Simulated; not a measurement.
# NbP2: a trial structure relaxed, part 3 of 3

Aim: relax NbP2 from this start, structure listed in a database for this formula (C2/m, No. 12), and see where it ends.

DFT PBE, scalar-relativistic, plane waves, PAW. Earlier steps stand in the parts before.

## (4) Changing settings: xc_grid 1, occupations.method tetrahedron, width left out

input.yaml reads:

```yaml
crystal:
  lattice:
    - [4.4454285825, -1.6416811526, 0.0062577317]
    - [4.4454285825, 1.6416811526, 0.0062577317]
    - [-3.6740988366, 0.0, 6.6150980757]
  atoms:
    - { symbol: Nb, position: [0.8404082283, 0.8404082283, 0.7996347428] }
    - { symbol: Nb, position: [0.1595917717, 0.1595917717, 0.2003652572] }
    - { symbol: P, position: [0.5968803103, 0.5968803103, 0.8997936074] }
    - { symbol: P, position: [0.4031196897, 0.4031196897, 0.1002063926] }
    - { symbol: P, position: [0.1339080294, 0.1339080294, 0.5259736885] }
    - { symbol: P, position: [0.8660919706, 0.8660919706, 0.4740263115] }
basis:
  ecutwfc: 420
  xc_grid: 1
kpoints:
  mp_grid: { grid: [12, 12, 6] }
hamiltonian:
  xc: pbe
scf:
  occupations: { method: tetrahedron }
output:
  forces: true
  eigenvalues: true
  stress: true
```

Command:

```
> dft run input.yaml --threads 1 --pin off --max-ram 2560MiB --backend cpu --events-out ev --progress --plain --runs-dir out
```

The program printed (excerpt; [...] marks lines left out):

```text
Warning: output.forces, output.stress, relax.cell or npt_langevin: where a Kohn–Sham band that disperses or a degenerate level is filled in part under the method tetrahedron, the forces or the stress that this run publishes need not agree with its energy (scf.occupations.method in the [...]
Warning: RAYON_NUM_THREADS=1 ignored (pool sized by the plan → 1); use --threads N
[...]
Pseudopotentials: kind: paw
Pseudopotential: Nb, paw, valence charge 13, recommended cutoff 420 eV (normal), Nb.paw
Pseudopotential: P, paw, valence charge 5, recommended cutoff 420 eV (normal), P.paw
[...]
Fermi energy:    12.831451 eV
[...]
--- Forces (eV/Å), atoms counted from 1 ---
  atom   1  Nb     0.01520909     0.00000000     0.00419792
  atom   2  Nb    -0.01520909     0.00000000    -0.00419792
  atom   3  P     -0.00605146     0.00000000     0.00140206
  atom   4  P      0.00605146     0.00000000    -0.00140206
  atom   5  P     -0.00198003     0.00000000     0.00057269
  atom   6  P      0.00198003     0.00000000    -0.00057269
[...]
--- Stress (GPa, compression-positive) ---
        0.018837       0.000000      -0.009469
        0.000000      -0.000799       0.000000
       -0.009469       0.000000      -0.021724
  P = ⅓ Tr σ = -0.0012 GPa (-0.012 kbar)
--- Band table (eV; the first three rows and the last of 242) ---
[...]
```

Run time: 31 s. Hardware: 1 thread of Intel Xeon Platinum 8259CL at 2.50GHz (Skylake/Cascade Lake), shared host; peak memory 0.76 GiB.

| run | ending | energy change | pressure (GPa) | gap (eV) | force (eV/Å) | cycles | time |
| --- | --- | --- | --- | --- | --- | --- | --- |
| step 3 | converged | 0 | 0.0 | 0.00 | 0.00 | - | 4 min |
| variant | converged | 0.0 meV/atom (σ→0) | 0.0 | 0.00 | 0.02 | 7 | 31 s |

Changing the numerical grids and smearing leaves the energy as it was (0.0 meV/atom).

## (5) Results

This closing draws on all 3 parts. Changes of volume or cell count from the first structure of part 1.

Formation energies count from the elements, computed with the same settings in runs not shown here.

| quantity | value |
| --- | --- |
| cell (conventional) | a = 8.891 Å, b = 3.283 Å, c = 7.567 Å, α = 90.00°, β = 118.97°, γ = 90.00° |
| space group | C2/m (No. 12) |
| volume | 16.10 Å³/atom |
| gap on the mesh | none (metal) |
| formation energy from the elements | -0.729 eV/atom |

In words: The space group stayed C2/m, and from the first guess the volume went from 16.21 to 16.10 Å³/atom. With -0.73 eV/atom it lies under the elements, which doesn't yet make it stable against other compounds of them.
